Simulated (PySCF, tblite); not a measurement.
# C7H4FNO: geometry, infrared bands and NMR shifts

Aim: predict the infrared bands and NMR shifts of C7H4FNO (`O=C=Nc1cccc(F)c1`).

Computed with tblite 0.8.0 and PySCF 2.14.0, with density-fitted response routines of our own, on a single molecule in the gas phase. Atoms count from 0, in the outputs and in this text.

## 1. Starting geometry

14 atoms, charge 0, multiplicity 1; geometry from: force field or distance geometry start.

Bonds of the start (Å): O0–C1 1.26, C1–N2 1.26, N2–C3 1.44, C3–C4 1.38, C4–C5 1.38, C5–C6 1.38, C6–C7 1.39, C7–F8 1.37, C7–C9 1.37, C9–C3 1.39, C4–H10 1.08, C5–H11 1.09, C6–H12 1.09, C9–H13 1.10.

## 2. Geometry optimisation with GFN2-xTB

The job: settings as JSON, then the geometry in Å.

```
{"job": {"kind": "relax", "xc": "GFN2-xTB", "basis": "xTB"}, "charge": 0, "multiplicity": 1}
O      3.879900    -0.066100     0.787100
C      2.928700    -0.512100     0.094200
N      1.974500    -0.964000    -0.596500
C      0.642300    -0.483900    -0.322200
C      0.431600     0.865800    -0.549800
C     -0.807700     1.431000    -0.320700
C     -1.810000     0.619100     0.160300
C     -1.577700    -0.730500     0.405300
F     -2.623100    -1.479000     0.878200
C     -0.357600    -1.315800     0.171300
H      1.244000     1.470200    -0.936100
H     -0.978300     2.487300    -0.503800
H     -2.788200     1.055800     0.363600
H     -0.159100    -2.378500     0.347100
```

The run is started by

```
> OMP_NUM_THREADS=1 python probes_run.py task.json out
```

One launch serves the whole session: the jobs run in the order shown.

**Question.** This job is followed by: GFN2-xTB harmonic vibrations, gas phase; GIAO PBE0/pcSseg-1 NMR shielding, non-relativistic, gas phase. Predict these results of the whole session: strongest single infrared mode (GFN2-xTB); zero-point energy (GFN2-xTB); 13C shifts against TMS (PBE0/pcSseg-1); 1H shifts against TMS (PBE0/pcSseg-1); 17O shifts against H2O (PBE0/pcSseg-1); 15N shifts against NH3 (PBE0/pcSseg-1); 19F shifts against CFCl3 (PBE0/pcSseg-1).

**Answer**, as computed:

| quantity | value |
| --- | --- |
| strongest single infrared mode (GFN2-xTB) | 2500 cm⁻¹, 2177 km/mol |
| zero-point energy (GFN2-xTB) | 58.3 kcal/mol |
| 13C shifts against TMS (PBE0/pcSseg-1) | 173.9, 140.0, 136.5, 127.9, 126.9, 118.1, 117.8 ppm |
| 1H shifts against TMS (PBE0/pcSseg-1) | 7.59, 7.14, 7.11, 7.09 ppm |
| 17O shifts against H2O (PBE0/pcSseg-1) | 167.1 ppm |
| 15N shifts against NH3 (PBE0/pcSseg-1) | 66.0 ppm |
| 19F shifts against CFCl3 (PBE0/pcSseg-1) | -112.6 ppm |
| measured, and computed on the same scale | F8 δ -111.7, -112.6 ppm |

Over 74 steps the energy fell by 1.098 eV; of the close pairs, O0–C1 changed most, 1.258 to 1.156 Å. No mode is imaginary among the 36: a minimum at this level. The strongest single mode, at 2500 cm⁻¹, moves mainly C1. Unscaled tight-binding wavenumbers are off by several per cent, some by more. Its intensities can rank the bands wrongly. At PBE0/pcSseg-1: Shielding is most anisotropic at C1 (span 301 ppm, paramagnetic term -201 ppm). The one measured 19F shift is missed by -0.9 ppm (computed less measured, unscaled). Vibration, temperature and solvent are missing from the calculation, and it holds one conformer, so part of the miss against the measured shifts is not the functional's. NICS(1)zz of -26 ppm above the planar ring from C3 marks a diatropic (aromatic) ring current.

**Sources of the measured values.**

From G. Saielli, R. Bini, A. Bagno, Computational 19F NMR. 2. Organic compounds, RSC Adv. 2014, ESI (exp. from Berger-Braun-Kalinowski 1994 and Everett 1995): 19F shift of F8 against CFCl3 (phase not stated) -111.7 ppm.

Run time: one of the runs behind this, the PBE0/pcSseg-1 NMR shielding run (14 atoms in its input), took 31 s on one thread (processor not recorded).
